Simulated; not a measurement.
# InH₃+ (doublet): B2PLYP, RPA-PBE over a scan of the angle H3–In1–H4, def2-SVP

How well do these functionals follow the top wave-function level for InH₃+ (doublet) over a scan of the angle H3–In1–H4?

Computed with an electronic-structure code, Gaussian basis. Level: def2-SVP, all electrons in the functionals, frozen cores in the correlation of double hybrids and RPA.

To be run: B2PLYP, RPA-PBE, at 67.2°; 92.0°; 101.6°; 123.1°; 138.2°; 159.8°; 174.7°; 180.0°.

32 further runs of the same task are left out: 16 for a known fault of the program, 2 for a mislabelled method, 11 that didn't finish, 3 set aside as unsound or not needed.

## 1. The system

The geometry derives from a PBE0/def2-TZVP stationary point (not a proven minimum). One angle is set to the value named; bond lengths are kept. No spin-orbit coupling is included. Elements past krypton take def2 core potentials.

4 atoms, charge 1, spin multiplicity 2.

Atoms are counted from 1 here; the program's logs count them from 0.

Bond lengths: In1–H3 1.669 Å, In1–H4 1.668 Å. Angles: H3–In1–H4 174.7°.

Geometry (Å):

```xyz
4
charge 1, multiplicity 2
In    0.0000   -0.0188    0.0006
H     0.0000    2.3330   -0.0684
H     0.0000   -0.1443   -1.6632
H     0.0000   -0.0483    1.6687
```

No dispersion term is added.

The geometry shown and the zero of energy belong to the point 174.7°. The yardstick, FCI, and other wave-function levels (R restricted, U unrestricted, valence and pair active spaces) come from earlier runs.

## 2. B2PLYP, 67.2°

in.yaml

```yaml
crystal:
  periodic: [false, false, false]
  atoms:
    - {symbol: In, position_ang: [0.000000, 0.003647, -0.000094]}
    - {symbol: H, position_ang: [0.000000, 2.355486, -0.069082]}
    - {symbol: H, position_ang: [0.000000, -1.412092, -0.883046]}
    - {symbol: H, position_ang: [0.000000, -1.358833, 0.962794]}
basis:
  gaussian: {orbitals: def2-SVP}
total_charge: 1
magnetization: {spin_polarized: true, initial_magnetization: 1}
hamiltonian: {xc: {name: B2PLYP}}
correlation: {electrons: outside_noble_gas}
```

On the command line:

```sh
dft run in.yaml --threads 1 --pin off --events-out ev --progress --plain --max-ram 2393MiB
```

The log of the run:

```text
Functional definition: B2PLYP
  name "B2PLYP"
  cite "Grimme, J. Chem. Phys. 124, 034108 (2006) doi:10.1063/1.2148954"
  cite "Becke, Phys. Rev. A 38, 3098 (1988) doi:10.1103/PhysRevA.38.3098"
  cite "Lee, Yang & Parr, Phys. Rev. B 37, 785 (1988) doi:10.1103/PhysRevB.37.785"
  parameter a = 0.53
  parameter c = 0.27
  exchange = (1 - a)*b88_x + a*exact_x
  correlation = (1 - c)*lyp_c + c*(mp2_os + mp2_ss)
492 factors; integrals over basis functions are off by at most 1.3e-3 eV
mean field evaluation 1: about -5200.9820 eV, gradient 4.6e0 eV
mean field evaluation 2: about -5200.9912 eV, gradient 4.6e0 eV
mean field evaluation 4: about -5201.2285 eV, gradient 8.9e-1 eV
mean field evaluation 8: about -5201.3227 eV, gradient 3.0e-1 eV
mean field evaluation 16: about -5201.3377 eV, gradient 5.0e-5 eV
mean field -5201.33771538 eV, -191.1456354469 hartree, gradient 1.9e-6 eV, S^2 0.992917; 0 other end points of the search recorded, 0 dependent functions left out
9 core orbitals not correlated: weight in the atoms' cores, before any rotation towards them, 0.990 or more for the frozen orbitals, at most 0.010 for the correlated occupied ones
reference -5201.33785640 eV, -191.1456406294 hartree; 3, 2 occupied and 29, 30 virtual orbitals, 492 factors
second order -1.75948481 eV of doubles, -0.00000000 eV of singles
Total energy: -5201.81291730 eV, -191.1630987955 hartree
```

It took 1.4 s on 1 thread of Arm Neoverse V2, shared host.

From the report: ⟨S²⟩ of the determinant 0.993 (pure doublet: 0.75).

## 3. B2PLYP, 92.0°

in.yaml

```yaml
crystal:
  periodic: [false, false, false]
  atoms:
    - {symbol: In, position_ang: [0.000000, -0.000298, 0.000020]}
    - {symbol: H, position_ang: [0.000000, 2.351541, -0.068968]}
    - {symbol: H, position_ang: [0.000000, -1.193409, -1.166344]}
    - {symbol: H, position_ang: [0.000000, -1.124228, 1.233018]}
basis:
  gaussian: {orbitals: def2-SVP}
total_charge: 1
magnetization: {spin_polarized: true, initial_magnetization: 1}
hamiltonian: {xc: {name: B2PLYP}}
correlation: {electrons: outside_noble_gas}
```

Launched as before.

The log of the run:

```text
Functional definition: B2PLYP
  name "B2PLYP"
  cite "Grimme, J. Chem. Phys. 124, 034108 (2006) doi:10.1063/1.2148954"
  cite "Becke, Phys. Rev. A 38, 3098 (1988) doi:10.1103/PhysRevA.38.3098"
  cite "Lee, Yang & Parr, Phys. Rev. B 37, 785 (1988) doi:10.1103/PhysRevB.37.785"
  parameter a = 0.53
  parameter c = 0.27
  exchange = (1 - a)*b88_x + a*exact_x
  correlation = (1 - c)*lyp_c + c*(mp2_os + mp2_ss)
492 factors; integrals over basis functions are off by at most 6.8e-4 eV
mean field evaluation 1: about -5199.7257 eV, gradient 1.1e1 eV
mean field evaluation 2: about -5199.7350 eV, gradient 1.1e1 eV
mean field evaluation 4: about -5201.3173 eV, gradient 9.9e-1 eV
mean field evaluation 8: about -5201.3347 eV, gradient 1.2e-2 eV
mean field evaluation 16: about -5201.3382 eV, gradient 1.4e0 eV
mean field evaluation 32: about -5201.3701 eV, gradient 1.6e-6 eV
mean field -5201.37068137 eV, -191.1468469248 hartree, gradient 1.7e-6 eV, S^2 0.918708; 3 other end points of the search recorded, 0 dependent functions left out
9 core orbitals not correlated: weight in the atoms' cores, before any rotation towards them, 0.993 or more for the frozen orbitals, at most 0.004 for the correlated occupied ones
reference -5201.37082098 eV, -191.1468520552 hartree; 3, 2 occupied and 29, 30 virtual orbitals, 492 factors
second order -1.70141727 eV of doubles, -0.00000000 eV of singles
Total energy: -5201.83020364 eV, -191.1637340567 hartree
```

Wall time 3.3 s (1 thread of Arm Neoverse V2, shared host).

From the report: ⟨S²⟩ of the determinant 0.919 (pure doublet: 0.75).

## 4. B2PLYP, 101.6°

in.yaml

```yaml
crystal:
  periodic: [false, false, false]
  atoms:
    - {symbol: In, position_ang: [0.000000, -0.002084, 0.000072]}
    - {symbol: H, position_ang: [0.000000, 2.349755, -0.068916]}
    - {symbol: H, position_ang: [0.000000, -1.093413, -1.262039]}
    - {symbol: H, position_ang: [0.000000, -1.018899, 1.322793]}
basis:
  gaussian: {orbitals: def2-SVP}
total_charge: 1
magnetization: {spin_polarized: true, initial_magnetization: 1}
hamiltonian: {xc: {name: B2PLYP}}
correlation: {electrons: outside_noble_gas}
```

Launched as before.

The log of the run:

```text
Functional definition: B2PLYP
  name "B2PLYP"
  cite "Grimme, J. Chem. Phys. 124, 034108 (2006) doi:10.1063/1.2148954"
  cite "Becke, Phys. Rev. A 38, 3098 (1988) doi:10.1103/PhysRevA.38.3098"
  cite "Lee, Yang & Parr, Phys. Rev. B 37, 785 (1988) doi:10.1103/PhysRevB.37.785"
  parameter a = 0.53
  parameter c = 0.27
  exchange = (1 - a)*b88_x + a*exact_x
  correlation = (1 - c)*lyp_c + c*(mp2_os + mp2_ss)
492 factors; integrals over basis functions are off by at most 6.8e-4 eV
mean field evaluation 1: about -5200.4304 eV, gradient 1.0e1 eV
mean field evaluation 2: about -5200.4398 eV, gradient 1.0e1 eV
mean field evaluation 4: about -5201.7697 eV, gradient 8.8e-1 eV
mean field evaluation 8: about -5201.7838 eV, gradient 1.5e-2 eV
mean field evaluation 16: about -5201.7839 eV, gradient 4.8e-4 eV
mean field evaluation 32: about -5201.1741 eV, gradient 4.2e0 eV
mean field -5201.78385824 eV, -191.1620308946 hartree, gradient 2.5e-6 eV, S^2 0.755017; 3 other end points of the search recorded, 0 dependent functions left out
9 core orbitals not correlated: weight in the atoms' cores, before any rotation towards them, 0.994 or more for the frozen orbitals, at most 0.004 for the correlated occupied ones
reference -5201.78399825 eV, -191.1620360400 hartree; 3, 2 occupied and 29, 30 virtual orbitals, 492 factors
second order -1.80900343 eV of doubles, -0.00000000 eV of singles
Total energy: -5202.27242918 eV, -191.1799855455 hartree
```

Run time: 3 s. Hardware: 1 thread of Arm Neoverse V2, shared host.

From the report: ⟨S²⟩ of the determinant 0.755 (pure doublet: 0.75).

## 5. B2PLYP, 123.1°

in.yaml

```yaml
crystal:
  periodic: [false, false, false]
  atoms:
    - {symbol: In, position_ang: [0.000000, -0.006525, 0.000200]}
    - {symbol: H, position_ang: [0.000000, 2.345314, -0.068788]}
    - {symbol: H, position_ang: [0.000000, -0.843287, -1.443321]}
    - {symbol: H, position_ang: [0.000000, -0.758775, 1.489368]}
basis:
  gaussian: {orbitals: def2-SVP}
total_charge: 1
magnetization: {spin_polarized: true, initial_magnetization: 1}
hamiltonian: {xc: {name: B2PLYP}}
correlation: {electrons: outside_noble_gas}
```

The command is unchanged.

The log of the run:

```text
Functional definition: B2PLYP
  name "B2PLYP"
  cite "Grimme, J. Chem. Phys. 124, 034108 (2006) doi:10.1063/1.2148954"
  cite "Becke, Phys. Rev. A 38, 3098 (1988) doi:10.1103/PhysRevA.38.3098"
  cite "Lee, Yang & Parr, Phys. Rev. B 37, 785 (1988) doi:10.1103/PhysRevB.37.785"
  parameter a = 0.53
  parameter c = 0.27
  exchange = (1 - a)*b88_x + a*exact_x
  correlation = (1 - c)*lyp_c + c*(mp2_os + mp2_ss)
492 factors; integrals over basis functions are off by at most 6.8e-4 eV
mean field evaluation 1: about -5201.6182 eV, gradient 8.2e0 eV
mean field evaluation 2: about -5201.6267 eV, gradient 8.2e0 eV
mean field evaluation 4: about -5202.5412 eV, gradient 7.1e-1 eV
mean field evaluation 8: about -5202.5507 eV, gradient 2.3e-2 eV
mean field evaluation 16: about -5202.5508 eV, gradient 7.2e-6 eV
mean field -5202.55076822 eV, -191.1902143164 hartree, gradient 7.2e-6 eV, S^2 0.753579; 2 other end points of the search recorded, 0 dependent functions left out
9 core orbitals not correlated: weight in the atoms' cores, before any rotation towards them, 0.995 or more for the frozen orbitals, at most 0.004 for the correlated occupied ones
reference -5202.55090975 eV, -191.1902195176 hartree; 3, 2 occupied and 29, 30 virtual orbitals, 492 factors
second order -1.72317587 eV of doubles, -0.00000000 eV of singles
Total energy: -5203.01616723 eV, -191.2073174148 hartree
```

Wall time 1.5 s (1 thread of Arm Neoverse V2, shared host).

From the report: ⟨S²⟩ of the determinant 0.754 (pure doublet: 0.75).

## 6. B2PLYP, 138.2°

in.yaml

```yaml
crystal:
  periodic: [false, false, false]
  atoms:
    - {symbol: In, position_ang: [0.000000, -0.009938, 0.000298]}
    - {symbol: H, position_ang: [0.000000, 2.341901, -0.068690]}
    - {symbol: H, position_ang: [0.000000, -0.649780, -1.540651]}
    - {symbol: H, position_ang: [0.000000, -0.560003, 1.575396]}
basis:
  gaussian: {orbitals: def2-SVP}
total_charge: 1
magnetization: {spin_polarized: true, initial_magnetization: 1}
hamiltonian: {xc: {name: B2PLYP}}
correlation: {electrons: outside_noble_gas}
```

Same command.

The log of the run:

```text
Functional definition: B2PLYP
  name "B2PLYP"
  cite "Grimme, J. Chem. Phys. 124, 034108 (2006) doi:10.1063/1.2148954"
  cite "Becke, Phys. Rev. A 38, 3098 (1988) doi:10.1103/PhysRevA.38.3098"
  cite "Lee, Yang & Parr, Phys. Rev. B 37, 785 (1988) doi:10.1103/PhysRevB.37.785"
  parameter a = 0.53
  parameter c = 0.27
  exchange = (1 - a)*b88_x + a*exact_x
  correlation = (1 - c)*lyp_c + c*(mp2_os + mp2_ss)
492 factors; integrals over basis functions are off by at most 6.8e-4 eV
mean field evaluation 1: about -5202.2026 eV, gradient 7.2e0 eV
mean field evaluation 2: about -5202.2092 eV, gradient 7.2e0 eV
mean field evaluation 4: about -5202.9246 eV, gradient 6.3e-1 eV
mean field evaluation 8: about -5202.9319 eV, gradient 2.5e-2 eV
mean field evaluation 16: about -5202.9319 eV, gradient 5.9e-6 eV
mean field -5202.93188971 eV, -191.2042202731 hartree, gradient 5.9e-6 eV, S^2 0.752888; 0 other end points of the search recorded, 0 dependent functions left out
9 core orbitals not correlated: weight in the atoms' cores, before any rotation towards them, 0.993 or more for the frozen orbitals, at most 0.004 for the correlated occupied ones
reference -5202.93203113 eV, -191.2042254699 hartree; 3, 2 occupied and 29, 30 virtual orbitals, 492 factors
second order -1.68783447 eV of doubles, -0.00000000 eV of singles
Total energy: -5203.38774643 eV, -191.2209726985 hartree
```

Wall time 1.3 s (1 thread of Arm Neoverse V2, shared host).

From the report: ⟨S²⟩ of the determinant 0.753 (pure doublet: 0.75).

## 7. B2PLYP, 159.8°

in.yaml

```yaml
crystal:
  periodic: [false, false, false]
  atoms:
    - {symbol: In, position_ang: [0.000000, -0.015113, 0.000447]}
    - {symbol: H, position_ang: [0.000000, 2.336726, -0.068541]}
    - {symbol: H, position_ang: [0.000000, -0.354876, -1.633102]}
    - {symbol: H, position_ang: [0.000000, -0.260291, 1.650717]}
basis:
  gaussian: {orbitals: def2-SVP}
total_charge: 1
magnetization: {spin_polarized: true, initial_magnetization: 1}
hamiltonian: {xc: {name: B2PLYP}}
correlation: {electrons: outside_noble_gas}
```

Launched as before.

The log of the run:

```text
Functional definition: B2PLYP
  name "B2PLYP"
  cite "Grimme, J. Chem. Phys. 124, 034108 (2006) doi:10.1063/1.2148954"
  cite "Becke, Phys. Rev. A 38, 3098 (1988) doi:10.1103/PhysRevA.38.3098"
  cite "Lee, Yang & Parr, Phys. Rev. B 37, 785 (1988) doi:10.1103/PhysRevB.37.785"
  parameter a = 0.53
  parameter c = 0.27
  exchange = (1 - a)*b88_x + a*exact_x
  correlation = (1 - c)*lyp_c + c*(mp2_os + mp2_ss)
492 factors; integrals over basis functions are off by at most 6.8e-4 eV
mean field evaluation 1: about -5202.7114 eV, gradient 6.2e0 eV
mean field evaluation 2: about -5202.7186 eV, gradient 6.2e0 eV
mean field evaluation 4: about -5203.2572 eV, gradient 5.2e-1 eV
mean field evaluation 8: about -5203.2622 eV, gradient 2.1e-2 eV
mean field evaluation 16: about -5203.2622 eV, gradient 4.8e-6 eV
mean field -5203.26219797 eV, -191.2163588775 hartree, gradient 4.8e-6 eV, S^2 0.752194; 0 other end points of the search recorded, 0 dependent functions left out
9 core orbitals not correlated: weight in the atoms' cores, before any rotation towards them, 0.991 or more for the frozen orbitals, at most 0.005 for the correlated occupied ones
reference -5203.26233877 eV, -191.2163640519 hartree; 3, 2 occupied and 29, 30 virtual orbitals, 492 factors
second order -1.66271555 eV of doubles, -0.00000000 eV of singles
Total energy: -5203.71127197 eV, -191.2328620426 hartree
```

Run time: 1.2 s. Hardware: 1 thread of Arm Neoverse V2, shared host.

From the report: ⟨S²⟩ of the determinant 0.752 (pure doublet: 0.75).

## 8. B2PLYP, 174.7°

in.yaml

```yaml
crystal:
  periodic: [false, false, false]
  atoms:
    - {symbol: In, position_ang: [0.000000, -0.018790, 0.000553]}
    - {symbol: H, position_ang: [0.000000, 2.333049, -0.068435]}
    - {symbol: H, position_ang: [0.000000, -0.144290, -1.663229]}
    - {symbol: H, position_ang: [0.000000, -0.048336, 1.668675]}
basis:
  gaussian: {orbitals: def2-SVP}
total_charge: 1
magnetization: {spin_polarized: true, initial_magnetization: 1}
hamiltonian: {xc: {name: B2PLYP}}
correlation: {electrons: outside_noble_gas}
```

Same command.

The log of the run:

```text
Functional definition: B2PLYP
  name "B2PLYP"
  cite "Grimme, J. Chem. Phys. 124, 034108 (2006) doi:10.1063/1.2148954"
  cite "Becke, Phys. Rev. A 38, 3098 (1988) doi:10.1103/PhysRevA.38.3098"
  cite "Lee, Yang & Parr, Phys. Rev. B 37, 785 (1988) doi:10.1103/PhysRevB.37.785"
  parameter a = 0.53
  parameter c = 0.27
  exchange = (1 - a)*b88_x + a*exact_x
  correlation = (1 - c)*lyp_c + c*(mp2_os + mp2_ss)
492 factors; integrals over basis functions are off by at most 6.8e-4 eV
mean field evaluation 1: about -5202.8341 eV, gradient 6.0e0 eV
mean field evaluation 2: about -5202.8413 eV, gradient 6.0e0 eV
mean field evaluation 4: about -5203.3254 eV, gradient 5.1e-1 eV
mean field evaluation 8: about -5203.3299 eV, gradient 1.6e-2 eV
mean field evaluation 16: about -5203.3299 eV, gradient 4.4e-6 eV
mean field -5203.32990949 eV, -191.2188472302 hartree, gradient 4.4e-6 eV, S^2 0.751913; 0 other end points of the search recorded, 0 dependent functions left out
9 core orbitals not correlated: weight in the atoms' cores, before any rotation towards them, 0.991 or more for the frozen orbitals, at most 0.006 for the correlated occupied ones
reference -5203.33004979 eV, -191.2188523858 hartree; 3, 2 occupied and 29, 30 virtual orbitals, 492 factors
second order -1.65958022 eV of doubles, -0.00000000 eV of singles
Total energy: -5203.77813645 eV, -191.2353192669 hartree
```

It took 1.2 s on 1 thread of Arm Neoverse V2, shared host.

From the report: ⟨S²⟩ of the determinant 0.752 (pure doublet: 0.75).

## 9. B2PLYP, 180.0°

in.yaml

```yaml
crystal:
  periodic: [false, false, false]
  atoms:
    - {symbol: In, position_ang: [0.000000, -0.020116, 0.000591]}
    - {symbol: H, position_ang: [0.000000, 2.331723, -0.068397]}
    - {symbol: H, position_ang: [0.000000, -0.068144, -1.667226]}
    - {symbol: H, position_ang: [0.000000, 0.027908, 1.668283]}
basis:
  gaussian: {orbitals: def2-SVP}
total_charge: 1
magnetization: {spin_polarized: true, initial_magnetization: 1}
hamiltonian: {xc: {name: B2PLYP}}
correlation: {electrons: outside_noble_gas}
```

Same command.

The log of the run:

```text
Functional definition: B2PLYP
  name "B2PLYP"
  cite "Grimme, J. Chem. Phys. 124, 034108 (2006) doi:10.1063/1.2148954"
  cite "Becke, Phys. Rev. A 38, 3098 (1988) doi:10.1103/PhysRevA.38.3098"
  cite "Lee, Yang & Parr, Phys. Rev. B 37, 785 (1988) doi:10.1103/PhysRevB.37.785"
  parameter a = 0.53
  parameter c = 0.27
  exchange = (1 - a)*b88_x + a*exact_x
  correlation = (1 - c)*lyp_c + c*(mp2_os + mp2_ss)
492 factors; integrals over basis functions are off by at most 6.8e-4 eV
mean field evaluation 1: about -5202.8316 eV, gradient 6.0e0 eV
mean field evaluation 2: about -5202.8390 eV, gradient 6.0e0 eV
mean field evaluation 4: about -5203.3157 eV, gradient 5.3e-1 eV
mean field evaluation 8: about -5203.3203 eV, gradient 1.5e-2 eV
mean field evaluation 16: about -5203.3203 eV, gradient 3.8e-6 eV
mean field -5203.32028386 eV, -191.2184934946 hartree, gradient 1.2e-6 eV, S^2 0.751860; 0 other end points of the search recorded, 0 dependent functions left out
9 core orbitals not correlated: weight in the atoms' cores, before any rotation towards them, 0.991 or more for the frozen orbitals, at most 0.006 for the correlated occupied ones
reference -5203.32042443 eV, -191.2184986606 hartree; 3, 2 occupied and 29, 30 virtual orbitals, 492 factors
second order -1.66148182 eV of doubles, -0.00000000 eV of singles
Total energy: -5203.76902452 eV, -191.2349844099 hartree
```

It took 1.2 s on 1 thread of Arm Neoverse V2, shared host.

From the report: ⟨S²⟩ of the determinant 0.752 (pure doublet: 0.75).

From 174.7°: +0.9 kJ/mol.

## 10. RPA-PBE, 67.2°

in.yaml

```yaml
crystal:
  periodic: [false, false, false]
  atoms:
    - {symbol: In, position_ang: [0.000000, 0.003647, -0.000094]}
    - {symbol: H, position_ang: [0.000000, 2.355486, -0.069082]}
    - {symbol: H, position_ang: [0.000000, -1.412092, -0.883046]}
    - {symbol: H, position_ang: [0.000000, -1.358833, 0.962794]}
basis:
  gaussian: {orbitals: def2-SVP}
total_charge: 1
magnetization: {spin_polarized: true, initial_magnetization: 1}
hamiltonian: {xc: {name: PBE}}
correlation: {method: rpa, electrons: outside_noble_gas}
```

Launched as before.

The log of the run:

```text
Functional definition: PBE
  name "PBE"
  cite "Perdew, Burke & Ernzerhof, Phys. Rev. Lett. 77, 3865 (1996) doi:10.1103/PhysRevLett.77.3865"
  parent pbe
  parameter kappa = 0.804
  parameter beta = 0.06672455060314922
  exchange = pbe_x(kappa = kappa, mu = beta*pi^2/3)
  correlation = pbe_c(beta = beta)
492 factors; integrals over basis functions are off by at most 1.3e-3 eV
mean field evaluation 1: about -5203.8348 eV, gradient 1.9e1 eV
mean field evaluation 2: about -5203.8306 eV, gradient 1.9e1 eV
mean field evaluation 4: about -5208.7941 eV, gradient 8.3e0 eV
mean field evaluation 8: about -5209.7795 eV, gradient 5.0e-1 eV
mean field evaluation 16: about -5209.8044 eV, gradient 9.9e-4 eV
mean field evaluation 32: about -5209.8044 eV, gradient 4.7e-3 eV
mean field evaluation 64: about -5187.9763 eV, gradient 1.6e1 eV
mean field -5209.80435410 eV, -191.4567786809 hartree, gradient 5.4e-6 eV, S^2 0.790806; 3 other end points of the search recorded, 0 dependent functions left out
9 core orbitals not correlated: weight in the atoms' cores, before any rotation towards them, 0.988 or more for the frozen orbitals, at most 0.011 for the correlated occupied ones
reference -5183.12203235 eV, -190.4762214427 hartree; 3, 2 occupied and 29, 30 virtual orbitals, 492 factors
Total energy: -5187.42968463 eV, -190.6345247441 hartree
```

It took 2.7 s on 1 thread of Arm Neoverse V2, shared host.

From the report: ⟨S²⟩ of the determinant 0.791 (pure doublet: 0.75).

## 11. RPA-PBE, 92.0°

in.yaml

```yaml
crystal:
  periodic: [false, false, false]
  atoms:
    - {symbol: In, position_ang: [0.000000, -0.000298, 0.000020]}
    - {symbol: H, position_ang: [0.000000, 2.351541, -0.068968]}
    - {symbol: H, position_ang: [0.000000, -1.193409, -1.166344]}
    - {symbol: H, position_ang: [0.000000, -1.124228, 1.233018]}
basis:
  gaussian: {orbitals: def2-SVP}
total_charge: 1
magnetization: {spin_polarized: true, initial_magnetization: 1}
hamiltonian: {xc: {name: PBE}}
correlation: {method: rpa, electrons: outside_noble_gas}
```

Same command.

The log of the run:

```text
Functional definition: PBE
  name "PBE"
  cite "Perdew, Burke & Ernzerhof, Phys. Rev. Lett. 77, 3865 (1996) doi:10.1103/PhysRevLett.77.3865"
  parent pbe
  parameter kappa = 0.804
  parameter beta = 0.06672455060314922
  exchange = pbe_x(kappa = kappa, mu = beta*pi^2/3)
  correlation = pbe_c(beta = beta)
492 factors; integrals over basis functions are off by at most 6.8e-4 eV
mean field evaluation 1: about -5206.9231 eV, gradient 1.6e1 eV
mean field evaluation 2: about -5206.9162 eV, gradient 1.6e1 eV
mean field evaluation 4: about -5209.5507 eV, gradient 3.2e0 eV
mean field evaluation 8: about -5209.6465 eV, gradient 2.1e0 eV
mean field evaluation 16: about -5209.7108 eV, gradient 1.3e-2 eV
mean field evaluation 32: about -5209.1174 eV, gradient 6.7e0 eV
mean field evaluation 64: about -5202.6759 eV, gradient 7.4e0 eV
mean field evaluation 96: about -5209.7411 eV, gradient 3.9e-1 eV
mean field -5209.76817797 eV, -191.4554492328 hartree, gradient 1.1e-6 eV, S^2 0.789101; 5 other end points of the search recorded, 0 dependent functions left out
9 core orbitals not correlated: weight in the atoms' cores, before any rotation towards them, 0.986 or more for the frozen orbitals, at most 0.007 for the correlated occupied ones
reference -5182.83864826 eV, -190.4658072694 hartree; 3, 2 occupied and 29, 30 virtual orbitals, 492 factors
Total energy: -5187.65109477 eV, -190.6426614166 hartree
```

Run time: 3.9 s. Hardware: 1 thread of Arm Neoverse V2, shared host.

From the report: ⟨S²⟩ of the determinant 0.789 (pure doublet: 0.75).

(Continued in part 2 of 2.)
